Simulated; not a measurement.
# Bi2Te3: relaxing cell and atoms, part 2 of 2

The task, for Bi2Te3: 2 runs in a chain (relaxing cell and atoms).

DFT PBEsol, scalar-relativistic, plane waves, PAW. The steps go on from the part before.

## Step 3: Cell and atoms relaxed at 12 GPa

It takes the final geometry of step 2.

File input.yaml:

```yaml
crystal:
  lattice:
    - [2.0902667448, 1.2068160678, 9.663137454]
    - [-2.0902667448, 1.2068160678, 9.663137454]
    - [0.0, -2.4136321356, 9.663137454]
  atoms:
    - { symbol: Bi, position: [0.40121195, 0.40121195, 0.40121195] }
    - { symbol: Bi, position: [0.59878805, 0.59878805, 0.59878805] }
    - { symbol: Te, position: [0.0, 0.0, 0.0] }
    - { symbol: Te, position: [0.2049113447, 0.2049113447, 0.2049113447] }
    - { symbol: Te, position: [0.7950886553, 0.7950886553, 0.7950886553] }
scf:
  occupations: { method: gaussian, width: 0.05 }
output:
  forces: true
  stress: true
  eigenvalues: true
hamiltonian:
  xc: pbesol
basis:
  ecutwfc: 420
kpoints:
  mp_grid: { grid: [8, 8, 8] }
relax:
  f_tol: 0.003
  max_steps: 60
  cell: { stress_tol: 0.03, p_target: 12 }
```

The run is started by

```sh
$ dft run input.yaml --threads 4 --pin off --max-ram 10240MiB --backend cpu --events-out ev --progress --plain --runs-dir out
```

The program printed:

```text
Warning: RAYON_NUM_THREADS=4 ignored (pool sized by the plan → 4); use --threads N
basis.fft_grid_basis auto: the FFT boxes are laid along the combinations [[1, 0, -1], [0, 1, -1], [0, 0, 1]] of the cell's own vectors, 4.181, 4.181 and 9.960 Å long. The dense box has 30×30×72 points. Along the cell's own vectors, as sized, it would have 72×72×72, 5.76 times as many. Of the 12 symmetry operations that the crystal satisfies within crystal.symmetry.tolerance (time reversal apart; of a slab, those that keep its plane) the dense box along the cell's own vectors carries 12, and the one as laid loses 8 of those. basis.fft_grid_basis: typed keeps the cell's own vectors: state it where this run's energies or levels are differenced outside the engine with another run's, or held beside a run that keeps those vectors.
Engine: dft, x86_64-unknown-linux-gnu
Pseudopotentials: kind: paw
Pseudopotential: Bi, paw, valence charge 15, recommended cutoff 420 eV (normal), Bi.paw
Pseudopotential: Te, paw, valence charge 16, recommended cutoff 420 eV (normal), Te.paw
Functional definition: PBEsol
  exchange = pbesol_x
  correlation = pbesol_c
Crystal: 5 atoms, lattice volume = 146.255 Å³
Basis set: ecut = 420 eV, 2823 PW (Γ), FFT grids on a1−a3, a2−a3, a3, exchange–correlation on 60×60×144 points (8 copies of the dense FFT grid, shifted against one another)
Bands: 47, of which v1, the nominal top of the filled ones, is band 39 counted from 1 (38 counted from 0)
Symmetry: 12 space group operations
Space group: R-3m (ITA 166), of the structure as read, at distance tolerance 5.3e-5 Å
k-points: 65 of 512
Non-local potential: Bi, projectors of the file, l = 0: 2, l = 1: 2, l = 2: 2, l = 3: 2
Non-local potential: Te, projectors of the file, l = 0: 2, l = 1: 2, l = 2: 2, l = 3: 2
PAW form: soft (Blöchl's): semilocal exchange-correlation on the pseudo side does not see the compensation charge
PAW frozen core: Bi, regenerated for the run's functional, and the local potential with it (the file was generated under x = pbe(κ = 0.804, μ = 0.2195149727645171), c = pbe(β = 0.06672455060314922))
PAW frozen core: Te, regenerated for the run's functional, and the local potential with it (the file was generated under x = pbe(κ = 0.804, μ = 0.2195149727645171), c = pbe(β = 0.06672455060314922))
PAW one-centre angular grid: Bi, 590 points (default); XC on 64 Gauss nodes
PAW one-centre angular grid: Te, 590 points (default); XC on 64 Gauss nodes
Initial density: superposition of atomic densities (neutral atoms: chi_scale 0, normalization atom), corrected by the library's trained network
Initial wavefunctions: pseudopotential atomic-orbital guess
Functional: x = pbesol(κ = 0.804, μ = 0.12345679012345678), c = pbesol(β = 0.046)
SCF iter   1: F=—  HF=-45189.204989 eV  |F-HF|=—  |Δ(HF+E_count)|=         —  Δρ=1.75e-3  dr2=5.83e-3  ethr=1.77e-3  ⟨swp⟩=9.2  Hψ=13608  notcnv=0  defer=13
preconditioner: auto → Resta (q_TF=auto, 2.457 Å⁻¹)  ε∞=4.3  [insulator: Δε(μ)=0.127 eV  Ē_g=8.981 eV  σ=0.050 eV  W_gap=0.92  n_scr=42 (ndim 8)  ℏωp=16.2 eV  f_vac=0.003  D(μ)=0.03/eV (n_scr^D=0)  ε∞_Penn≈4.3]
SCF iter   2: F=—  HF=-45189.200428 eV  |F-HF|=—  |Δ(HF+E_count)|=   4.56e-3  Δρ=1.16e-3  dr2=1.39e-3  ethr=7.47e-6  ⟨swp⟩=2.1  Hψ=6196  notcnv=0  defer=49
SCF iter   3: F=—  HF=-45189.200226 eV  |F-HF|=—  |Δ(HF+E_count)|=   2.02e-4  Δρ=3.41e-4  dr2=1.71e-4  ethr=1.78e-6  ⟨swp⟩=2.0  Hψ=5454  notcnv=0  defer=49
SCF iter   4: F=—  HF=-45189.200091 eV  |F-HF|=—  |Δ(HF+E_count)|=   1.36e-4  Δρ=1.26e-4  dr2=2.42e-5  ethr=2.20e-7  ⟨swp⟩=2.0  Hψ=5454  notcnv=0  defer=49
SCF iter   5: F=—  HF=-45189.200086 eV  |F-HF|=—  |Δ(HF+E_count)|=   5.19e-6  Δρ=6.90e-5  dr2=5.57e-6  ethr=3.10e-8  ⟨swp⟩=2.0  Hψ=5455  notcnv=0  defer=49
SCF iter   6: F=—  HF=-45189.200081 eV  |F-HF|=—  |Δ(HF+E_count)|=   4.75e-6  Δρ=9.53e-6  dr2=1.88e-7  ethr=7.14e-9  ⟨swp⟩=2.0  Hψ=5454  notcnv=0  defer=49
SCF iter   7: F=-45189.200081 eV  HF=-45189.200081 eV  |F-HF|=2.02e-9  |Δ(HF+E_count)|=   1.88e-8  Δρ=2.15e-6  dr2=9.16e-9  ethr=1.28e-10  ⟨swp⟩=10.7  Hψ=14808  notcnv=0
SCF 1 converged in 7 iterations: F = -45189.200081 eV  dr2 = 9.16e-9
relax step   1: F+E_penalty+E_count = -45189.20008095 eV  Δ(F+E_penalty+E_count) = +0.000e0 eV  max|allowed force component| = 1.190e-3 eV/Å  Δτ_max = 0.0000 Å  P = +8.000 GPa  Ω = 146.255 Å³  (7 SCF iters, dr2 threshold 1.00e-7 eV, accepted)
Crystal: 5 atoms, lattice volume = 128.573 Å³
Basis set: ecut = 420 eV, 2521 PW (Γ), FFT grids on a1−a3, a2−a3, a3, exchange–correlation on 60×60×144 points (8 copies of the dense FFT grid, shifted against one another)
Initial density: handed on by an earlier stage of this run
Initial wavefunctions: those handed on with the density
iter 1 solved again at ethr=5.26e-5 eV; its pass at ethr=3.10e-3 eV (dr2=4.10e-2 eV) is discarded
SCF iter   1: F=—  HF=-45187.642270 eV  |F-HF|=—  |Δ(HF+E_count)|=         —  Δρ=3.30e-3  dr2=4.18e-2  ethr=5.26e-5  ⟨swp⟩=2.2  Hψ=17428  notcnv=0
preconditioner: auto → Kerker (q_TF=auto, 2.510 Å⁻¹)  [metal: Δε(μ)=0.033 eV  Ē_g=9.606 eV  σ=0.050 eV  W_gap=0.36  n_scr=36 (ndim 8)  ℏωp=17.3 eV  f_vac=0.000  D(μ)=0.94/eV (n_scr^D=2)]
SCF iter   2: F=—  HF=-45187.637704 eV  |F-HF|=—  |Δ(HF+E_count)|=   4.57e-3  Δρ=2.16e-3  dr2=1.78e-2  ethr=5.26e-5  ⟨swp⟩=1.2  Hψ=3069  notcnv=0
SCF iter   3: F=—  HF=-45187.635010 eV  |F-HF|=—  |Δ(HF+E_count)|=   2.69e-3  Δρ=5.18e-4  dr2=9.59e-4  ethr=2.28e-5  ⟨swp⟩=1.7  Hψ=3242  notcnv=0
SCF iter   4: F=—  HF=-45187.634984 eV  |F-HF|=—  |Δ(HF+E_count)|=   2.57e-5  Δρ=1.68e-4  dr2=7.24e-5  ethr=1.23e-6  ⟨swp⟩=2.0  Hψ=3732  notcnv=0
SCF iter   5: F=—  HF=-45187.634989 eV  |F-HF|=—  |Δ(HF+E_count)|=   4.85e-6  Δρ=5.01e-5  dr2=1.55e-5  ethr=9.29e-8  ⟨swp⟩=2.6  Hψ=4994  notcnv=0
SCF iter   6: F=—  HF=-45187.634988 eV  |F-HF|=—  |Δ(HF+E_count)|=   8.95e-7  Δρ=2.25e-5  dr2=2.15e-6  ethr=1.99e-8  ⟨swp⟩=1.8  Hψ=4208  notcnv=0
SCF iter   7: F=-45187.634987 eV  HF=-45187.634988 eV  |F-HF|=2.83e-7  |Δ(HF+E_count)|=   3.26e-7  Δρ=8.97e-6  dr2=4.05e-7  ethr=6.41e-10  ⟨swp⟩=7.4  Hψ=14126  notcnv=0
SCF 2 converged in 7 iterations: F = -45187.634987 eV  dr2 = 4.05e-7
relax step   2: F+E_penalty+E_count = -45187.63498743 eV  Δ(F+E_penalty+E_count) = +1.565e0 eV  max|allowed force component| = 5.522e-1 eV/Å  Δτ_max = 0.0259 Å  P = +22.203 GPa  Ω = 128.573 Å³  energy of the carried Pulay correction = +3.988e-3 eV  (7 SCF iters, dr2 threshold 5.00e-7 eV, rejected (line search))
Crystal: 5 atoms, lattice volume = 140.225 Å³
Basis set: ecut = 420 eV, 2727 PW (Γ), FFT grids on a1−a3, a2−a3, a3, exchange–correlation on 60×60×144 points (8 copies of the dense FFT grid, shifted against one another)
iter 1 solved again at ethr=3.26e-5 eV; its pass at ethr=3.10e-3 eV (dr2=2.55e-2 eV) is discarded
SCF iter   1: F=—  HF=-45188.837623 eV  |F-HF|=—  |Δ(HF+E_count)|=         —  Δρ=2.32e-3  dr2=2.34e-2  ethr=3.26e-5  ⟨swp⟩=2.3  Hψ=17316  notcnv=0
preconditioner: auto → Resta (q_TF=auto, 2.474 Å⁻¹)  ε∞=4.3  [insulator: Δε(μ)=0.119 eV  Ē_g=9.158 eV  σ=0.050 eV  W_gap=0.91  n_scr=36 (ndim 8)  ℏωp=16.6 eV  f_vac=0.002  D(μ)=0.11/eV (n_scr^D=0)  ε∞_Penn≈4.3]
SCF iter   2: F=—  HF=-45188.834839 eV  |F-HF|=—  |Δ(HF+E_count)|=   2.78e-3  Δρ=1.40e-3  dr2=5.06e-3  ethr=3.00e-5  ⟨swp⟩=1.1  Hψ=3059  notcnv=0
SCF iter   3: F=—  HF=-45188.834180 eV  |F-HF|=—  |Δ(HF+E_count)|=   6.60e-4  Δρ=3.79e-4  dr2=3.19e-4  ethr=6.49e-6  ⟨swp⟩=1.7  Hψ=3234  notcnv=0
SCF iter   4: F=—  HF=-45188.834207 eV  |F-HF|=—  |Δ(HF+E_count)|=   2.73e-5  Δρ=7.77e-5  dr2=1.11e-5  ethr=4.09e-7  ⟨swp⟩=2.1  Hψ=4176  notcnv=0
SCF iter   5: F=—  HF=-45188.834225 eV  |F-HF|=—  |Δ(HF+E_count)|=   1.83e-5  Δρ=2.03e-5  dr2=7.66e-7  ethr=1.43e-8  ⟨swp⟩=2.0  Hψ=5590  notcnv=0
SCF iter   6: F=—  HF=-45188.834218 eV  |F-HF|=—  |Δ(HF+E_count)|=   6.98e-6  Δρ=4.66e-6  dr2=2.83e-8  ethr=9.81e-10  ⟨swp⟩=2.0  Hψ=5589  notcnv=0
SCF iter   7: F=—  HF=-45188.834218 eV  |F-HF|=—  |Δ(HF+E_count)|=   1.65e-8  Δρ=9.65e-7  dr2=1.68e-9  ethr=3.63e-11  ⟨swp⟩=2.0  Hψ=5590  notcnv=0
SCF iter   8: F=—  HF=-45188.834218 eV  |F-HF|=—  |Δ(HF+E_count)|=  9.97e-10  Δρ=2.18e-7  dr2=8.81e-11  ethr=2.15e-12  ⟨swp⟩=2.0  Hψ=4609  notcnv=0
SCF iter   9: F=-45188.834218 eV  HF=-45188.834218 eV  |F-HF|=2.18e-11  |Δ(HF+E_count)|=  2.91e-11  Δρ=6.68e-8  dr2=8.54e-12  ethr=1.00e-12  ⟨swp⟩=7.5  Hψ=15376  notcnv=0
SCF 3 converged in 9 iterations: F = -45188.834218 eV  dr2 = 8.54e-12
relax step   3: F+E_penalty+E_count = -45188.83421839 eV  Δ(F+E_penalty+E_count) = +3.659e-1 eV  max|allowed force component| = 2.501e-2 eV/Å  Δτ_max = 0.0218 Å  P = +11.580 GPa  Ω = 140.225 Å³  energy of the carried Pulay correction = +1.296e-3 eV  (9 SCF iters, accepted)
Crystal: 5 atoms, lattice volume = 139.567 Å³
iter 1 solved again at ethr=2.10e-7 eV; its pass at ethr=3.10e-3 eV (dr2=1.64e-4 eV) is discarded
SCF iter   1: F=—  HF=-45188.786112 eV  |F-HF|=—  |Δ(HF+E_count)|=         —  Δρ=1.74e-4  dr2=1.26e-4  ethr=2.10e-7  ⟨swp⟩=3.0  Hψ=15742  notcnv=0
preconditioner: auto → Resta (q_TF=auto, 2.476 Å⁻¹)  ε∞=4.3  [insulator: Δε(μ)=0.132 eV  Ē_g=9.179 eV  σ=0.050 eV  W_gap=0.94  n_scr=36 (ndim 8)  ℏωp=16.6 eV  f_vac=0.001  D(μ)=0.15/eV (n_scr^D=0)  ε∞_Penn≈4.3]
SCF iter   2: F=—  HF=-45188.786098 eV  |F-HF|=—  |Δ(HF+E_count)|=   1.40e-5  Δρ=9.59e-5  dr2=2.28e-5  ethr=1.62e-7  ⟨swp⟩=1.1  Hψ=3061  notcnv=0
SCF iter   3: F=—  HF=-45188.786094 eV  |F-HF|=—  |Δ(HF+E_count)|=   3.55e-6  Δρ=2.69e-5  dr2=1.43e-6  ethr=2.93e-8  ⟨swp⟩=1.6  Hψ=3222  notcnv=0
iter 4 did not close the SCF: its close was put off for the readings that it lacked (scf_convergence_deferred on its scf_iter line)
SCF iter   4: F=-45188.786094 eV  HF=-45188.786094 eV  |F-HF|=2.09e-8  |Δ(HF+E_count)|=   2.59e-8  Δρ=5.73e-6  dr2=6.98e-8  ethr=1.83e-9  ⟨swp⟩=2.6  Hψ=5155  notcnv=0
iter 5 did not close the SCF: its close was put off for the readings that it lacked (scf_convergence_deferred on its scf_iter line)
SCF iter   5: F=-45188.786094 eV  HF=-45188.786094 eV  |F-HF|=1.11e-9  |Δ(HF+E_count)|=   3.78e-9  Δρ=1.53e-6  dr2=4.27e-9  ethr=8.95e-11  ⟨swp⟩=2.0  Hψ=5589  notcnv=0
SCF iter   6: F=-45188.786094 eV  HF=-45188.786094 eV  |F-HF|=7.28e-12  |Δ(HF+E_count)|=   1.81e-9  Δρ=2.99e-7  dr2=1.41e-10  ethr=5.47e-12  ⟨swp⟩=1.6  Hψ=9639  notcnv=0
SCF 4 converged in 6 iterations: F = -45188.786094 eV  dr2 = 1.41e-10
relax step   4: F+E_penalty+E_count = -45188.78609433 eV  Δ(F+E_penalty+E_count) = +4.812e-2 eV  max|allowed force component| = 1.246e-2 eV/Å  Δτ_max = 0.0046 Å  P = +12.030 GPa  Ω = 139.567 Å³  energy of the carried Pulay correction = +1.443e-3 eV  (6 SCF iters, dr2 threshold 5.00e-7 eV, accepted)
Crystal: 5 atoms, lattice volume = 139.599 Å³
iter 1 solved again at ethr=5.13e-9 eV; its pass at ethr=3.10e-3 eV (dr2=4.00e-6 eV) is discarded
SCF iter   1: F=—  HF=-45188.788572 eV  |F-HF|=—  |Δ(HF+E_count)|=         —  Δρ=3.62e-5  dr2=2.17e-6  ethr=5.13e-9  ⟨swp⟩=3.1  Hψ=15794  notcnv=0
preconditioner: auto → Resta (q_TF=auto, 2.476 Å⁻¹)  ε∞=4.3  [insulator: Δε(μ)=0.126 eV  Ē_g=9.178 eV  σ=0.050 eV  W_gap=0.92  n_scr=36 (ndim 8)  ℏωp=16.6 eV  f_vac=0.001  D(μ)=0.14/eV (n_scr^D=0)  ε∞_Penn≈4.3]
SCF iter   2: F=—  HF=-45188.788574 eV  |F-HF|=—  |Δ(HF+E_count)|=   1.77e-6  Δρ=2.05e-5  dr2=6.76e-7  ethr=2.78e-9  ⟨swp⟩=1.0  Hψ=3055  notcnv=0
SCF iter   3: F=—  HF=-45188.788573 eV  |F-HF|=—  |Δ(HF+E_count)|=   9.20e-8  Δρ=2.54e-6  dr2=1.18e-8  ethr=8.66e-10  ⟨swp⟩=2.0  Hψ=3785  notcnv=0
iter 4 did not close the SCF: its close was put off for the readings that it lacked (scf_convergence_deferred on its scf_iter line)
SCF iter   4: F=-45188.788573 eV  HF=-45188.788573 eV  |F-HF|=2.33e-10  |Δ(HF+E_count)|=  5.97e-10  Δρ=7.52e-7  dr2=6.35e-10  ethr=1.52e-11  ⟨swp⟩=2.0  Hψ=4187  notcnv=0
iter 5 did not close the SCF: its close was put off for the readings that it lacked (scf_convergence_deferred on its scf_iter line)
SCF iter   5: F=-45188.788573 eV  HF=-45188.788573 eV  |F-HF|=7.28e-12  |Δ(HF+E_count)|=  2.55e-10  Δρ=1.33e-7  dr2=3.13e-11  ethr=1.00e-12  ⟨swp⟩=2.1  Hψ=4722  notcnv=0
SCF iter   6: F=-45188.788573 eV  HF=-45188.788573 eV  |F-HF|=7.28e-12  |Δ(HF+E_count)|=  2.18e-11  Δρ=4.04e-8  dr2=4.07e-12  ethr=1.00e-12  ⟨swp⟩=2.0  Hψ=7474  notcnv=0
SCF 5 converged in 6 iterations: F = -45188.788573 eV  dr2 = 4.07e-12
relax step   5: F+E_penalty+E_count = -45188.78857348 eV  Δ(F+E_penalty+E_count) = -2.479e-3 eV  max|allowed force component| = 2.156e-3 eV/Å  Δτ_max = 0.0013 Å  P = +12.002 GPa  Ω = 139.599 Å³  energy of the carried Pulay correction = +1.436e-3 eV  (6 SCF iters, dr2 threshold 9.70e-9 eV, accepted)
Initial wavefunctions: pseudopotential atomic-orbital guess (no wavefunctions were taken with the density)
iter 1 solved again at ethr=2.34e-7 eV; its pass at ethr=3.10e-3 eV (dr2=1.83e-4 eV) is discarded
SCF iter   1: F=—  HF=-45188.787103 eV  |F-HF|=—  |Δ(HF+E_count)|=         —  Δρ=5.55e-5  dr2=7.56e-7  ethr=2.34e-7  ⟨swp⟩=4.0  Hψ=21927  notcnv=0
preconditioner: auto → Resta (q_TF=auto, 2.476 Å⁻¹)  ε∞=4.3  [insulator: Δε(μ)=0.125 eV  Ē_g=9.178 eV  σ=0.050 eV  W_gap=0.92  n_scr=36 (ndim 8)  ℏωp=16.6 eV  f_vac=0.001  D(μ)=0.14/eV (n_scr^D=0)  ε∞_Penn≈4.3]
SCF iter   2: F=—  HF=-45188.787111 eV  |F-HF|=—  |Δ(HF+E_count)|=   8.20e-6  Δρ=2.83e-5  dr2=1.89e-7  ethr=9.69e-10  ⟨swp⟩=2.6  Hψ=5645  notcnv=0
SCF iter   3: F=—  HF=-45188.787111 eV  |F-HF|=—  |Δ(HF+E_count)|=   8.98e-8  Δρ=3.77e-6  dr2=7.09e-9  ethr=2.42e-10  ⟨swp⟩=2.0  Hψ=5384  notcnv=0
SCF iter   4: F=—  HF=-45188.787111 eV  |F-HF|=—  |Δ(HF+E_count)|=  2.91e-10  Δρ=4.40e-7  dr2=1.13e-10  ethr=9.10e-12  ⟨swp⟩=2.0  Hψ=5589  notcnv=0
iter 5 did not close the SCF: its close was put off for the readings that it lacked (scf_convergence_deferred on its scf_iter line)
SCF iter   5: F=-45188.787111 eV  HF=-45188.787111 eV  |F-HF|=1.46e-11  |Δ(HF+E_count)|=  2.18e-10  Δρ=5.94e-8  dr2=2.54e-12  ethr=1.00e-12  ⟨swp⟩=2.0  Hψ=5360  notcnv=0
SCF iter   6: F=-45188.787111 eV  HF=-45188.787111 eV  |F-HF|=0.00e0  |Δ(HF+E_count)|=  7.28e-12  Δρ=9.55e-9  dr2=1.04e-13  ethr=1.00e-12  ⟨swp⟩=5.7  Hψ=14167  notcnv=0
SCF 6 converged in 6 iterations: F = -45188.787111 eV  dr2 = 1.04e-13
relax step   6: F+E_penalty+E_count = -45188.78711147 eV  Δ(F+E_penalty+E_count) = +1.462e-3 eV  max|allowed force component| = 2.155e-3 eV/Å  Δτ_max = 0.0000 Å  P = +12.003 GPa  Ω = 139.599 Å³  stress off target by 4.71e-3 GPa  SCF on the basis re-selected at this cell (its energy is not comparable with the rows above)  (6 SCF iters)
basis re-selected at this cell: Δ(F+E_penalty+E_count) = +1.462e-3 eV, ΔP = +0.001 GPa vs the last step (what re-selecting the basis moved, of the pressure what is left beyond the Pulay correction that the steps carried, after the strain that the cell walked since its last selection, with what the two solves' SCF thresholds leave and, on support functions, any second-order correction that the steps lacked; it is no measure of the basis error at this ecutwfc). This SCF's stress stands 4.71e-3 GPa from its target on what of the cell is left free (relax.cell.stress_tol is 3.00e-2 GPa) and its largest allowed force component is 2.15e-3 eV/Å (relax.f_tol is 3.00e-3 eV/Å): within both
SCF converged after 6 iterations
Free energy (F): -45188.787111 eV
Harris-Foulkes:  -45188.787111 eV  (|F-HF|=0.00e0)
Internal energy: -45188.786940 eV  (E = F + TS)
E sigma→0 (E₀):  -45188.787026 eV
Entropy (-TS):   -0.000171 eV (-0.034 meV/atom)
Fermi energy:    12.591637 eV
--- Per-component energies (eV) ---
  E_band       = -779.564003
  E_kinetic    = 1160.372138
  E_local      = -5979.878286  (includes V_loc(G=0)·N_el)
  E_nonlocal   = 203.335056
  E_hartree    = 3080.761225
  E_xc         = -679.030007
  E_vxc        = -611.522532  (∫ρ·V_xc dr)
  E_paw        = -34772.040907  (= ΣΔE_a)
  E_vpaw       = -1713.391370  (= ΣTr[D̂ρ^β])
  E_aug_tail   = -0.001457  (compensation charges beyond the density's cutoff)
  E_ewald      = -8203.608653
  E_core_change = 1.303950  (= ΣΔE_core)
  E_smearing   = -0.000171  (= −TS)
  E_closure    = 0.000000  (closes the sum)
  Σ components = -45188.787111   (vs F -45188.787111, Δ=0.00e0)
--- Forces (eV/Å), atoms counted from 1 ---
  atom   1  Bi     0.00000000    -0.00000000     0.00215473
  atom   2  Bi    -0.00000000     0.00000000    -0.00215473
  atom   3  Te     0.00000000     0.00000000    -0.00000000
  atom   4  Te     0.00000000     0.00000000     0.00123972
  atom   5  Te    -0.00000000    -0.00000000    -0.00123972
  max |Σ_I F_I| component: 5.78e-19 eV/Å
--- Stress (GPa, compression-positive) ---
       12.004710       0.000000      -0.000000
        0.000000      12.004710       0.000000
       -0.000000       0.000000      11.998690
  P = ⅓ Tr σ = 12.0027 GPa (120.027 kbar)
--- Band table (eV; the first three rows and the last of 65) ---
  k-point 0: bands = ["-24.6880", "-24.6880", "-24.6783", "-24.6635", "-24.6575", "-24.6575", "-24.6373", "-24.6373", "-24.6372", "-24.6372", "-24.5367", "-24.5309", "-24.5309", "-24.4894", "-24.4894", "-10.8482", "-10.8482", "-10.8437", "-10.8437", "-10.8290", "-10.8259", "-10.8166", "-10.8166", "-10.8141", "-10.8141", "-2.3407", "-1.1716", "-0.4163", "3.3668", "3.5850", "9.8479", "10.0690", "10.3288", "10.3288", "10.5134", "10.5134", "11.5843", "11.5843", "12.8459", "12.9186", "12.9186", "13.0591", "14.8591", "14.8775", "14.8775", "16.6578", "17.0556"]
  k-point 1: bands = ["-24.6881", "-24.6873", "-24.6772", "-24.6641", "-24.6576", "-24.6567", "-24.6386", "-24.6380", "-24.6368", "-24.6363", "-24.5365", "-24.5311", "-24.5310", "-24.4894", "-24.4889", "-10.8522", "-10.8471", "-10.8457", "-10.8411", "-10.8265", "-10.8237", "-10.8176", "-10.8154", "-10.8150", "-10.8124", "-2.1671", "-1.0311", "-0.2515", "3.1737", "3.6324", "8.6946", "8.9131", "9.7147", "9.8409", "10.7525", "10.9655", "11.0123", "11.4892", "11.7733", "13.8992", "13.9046", "14.2117", "14.5556", "14.6933", "15.2895", "16.2073", "16.8892"]
  k-point 2: bands = ["-24.6883", "-24.6852", "-24.6744", "-24.6659", "-24.6581", "-24.6546", "-24.6410", "-24.6390", "-24.6367", "-24.6351", "-24.5359", "-24.5315", "-24.5311", "-24.4894", "-24.4878", "-10.8627", "-10.8564", "-10.8421", "-10.8368", "-10.8258", "-10.8216", "-10.8164", "-10.8121", "-10.8087", "-10.8067", "-1.6525", "-0.6392", "0.2217", "2.5793", "3.5003", "7.6158", "7.8209", "8.1417", "9.1150", "9.7634", "9.9962", "11.3251", "11.5190", "11.8600", "13.5160", "13.8022", "13.9853", "15.1442", "15.3680", "15.7631", "17.0324", "17.7273"]
  k-point 64: bands = ["-24.6880", "-24.6880", "-24.6783", "-24.6635", "-24.6574", "-24.6574", "-24.6373", "-24.6373", "-24.6372", "-24.6372", "-24.5367", "-24.5309", "-24.5309", "-24.4894", "-24.4894", "-10.8482", "-10.8482", "-10.8436", "-10.8436", "-10.8286", "-10.8263", "-10.8166", "-10.8166", "-10.8140", "-10.8140", "-2.0231", "-1.9203", "0.7259", "1.5347", "5.1237", "8.5025", "10.2283", "10.2283", "10.9374", "10.9374", "11.0348", "11.0348", "11.2420", "12.0836", "13.7639", "13.7639", "13.9334", "14.0831", "14.0831", "14.5318", "16.2608", "17.7151"]
--- Relaxed structure (5 steps of the walk, 4 accepted, 1 SCFs on fresh bases) ---
  F+E_penalty+E_count = -45188.78711147 eV   max|allowed force component| = 2.155e-3 eV/Å   (the final SCF, on the basis selected at the relaxed cell)
  cell:  # Å, volume = 139.5993 Å³
    - [2.044998941131283, 1.1806806891546464, 9.636215369045697]
    - [-2.044998941131283, 1.1806806891546464, 9.636215369045697]
    - [-4.637095403663658e-34, -2.361361378309293, 9.636215369045697]
  atoms:
    - { symbol: Bi, position: [0.4012726407931592, 0.4012726407931592, 0.4012726407931592] }
    - { symbol: Bi, position: [0.598727359206841, 0.598727359206841, 0.598727359206841] }
    - { symbol: Te, position: [-5.983989790185333e-21, -5.9839897901853364e-21, -5.9839897901853876e-21] }
    - { symbol: Te, position: [0.20395493622497354, 0.20395493622497354, 0.20395493622497354] }
    - { symbol: Te, position: [0.7960450637750263, 0.7960450637750263, 0.7960450637750263] }
```

Wall time 21 s (4 threads of Intel Xeon 6975P-C (Granite Rapids), shared host); peak memory 0.78 GiB.

The steps of the relaxation:

```csv
step,E - E(step 1) (eV/cell),largest force component (eV/Å),pressure (GPa),volume (Å³)
1,0.0000,0.0012,8.00,146.26
2,1.5651,0.5522,22.20,128.57
3,0.3659,0.0250,11.58,140.22
4,0.4140,0.0125,12.03,139.57
5,0.4115,0.0022,12.00,139.60
6,0.4130,0.0022,12.00,139.60
```

Step 1 is the start. Step 6 repeats the geometry before it on a plane-wave basis chosen anew for that cell, so its energy need not be comparable with the rows above. Step 2 was tried and not accepted.

Lengths and angles in the start's conventional setting:

«Before» is this run's own start.

|  | before | after | change |
| --- | --- | --- | --- |
| a (Å) | 4.181 | 4.090 | -2.2 % |
| b (Å) | 4.181 | 4.090 | -2.2 % |
| c (Å) | 28.989 | 28.909 | -0.3 % |
| volume (Å³/atom) | 29.25 | 27.92 | -4.6 % |
| shortest distance (Å) | 2.984 | 2.955 | -1.0 % |
| space group (0.01 Å) | R-3m | R-3m | same |

Forces and stress were held to the start's 12 operations: a distortion of lower symmetry was not tested.

## Step 4: Summary of results

This closing draws on all 2 parts.

| step | volume (Å³/atom) | pressure (GPa) | energy above the lowest (meV/atom) | gap on the mesh (eV) | time |
| --- | --- | --- | --- | --- | --- |
| 2 | 29.25 | 8.0 | 0.0 | 0.13 | 29 s |
| 3 | 27.92 | 12.0 | 82.6 | 0.00 | 21 s |

Spin-orbit coupling is left out, which matters for the bands of Bi, Te.
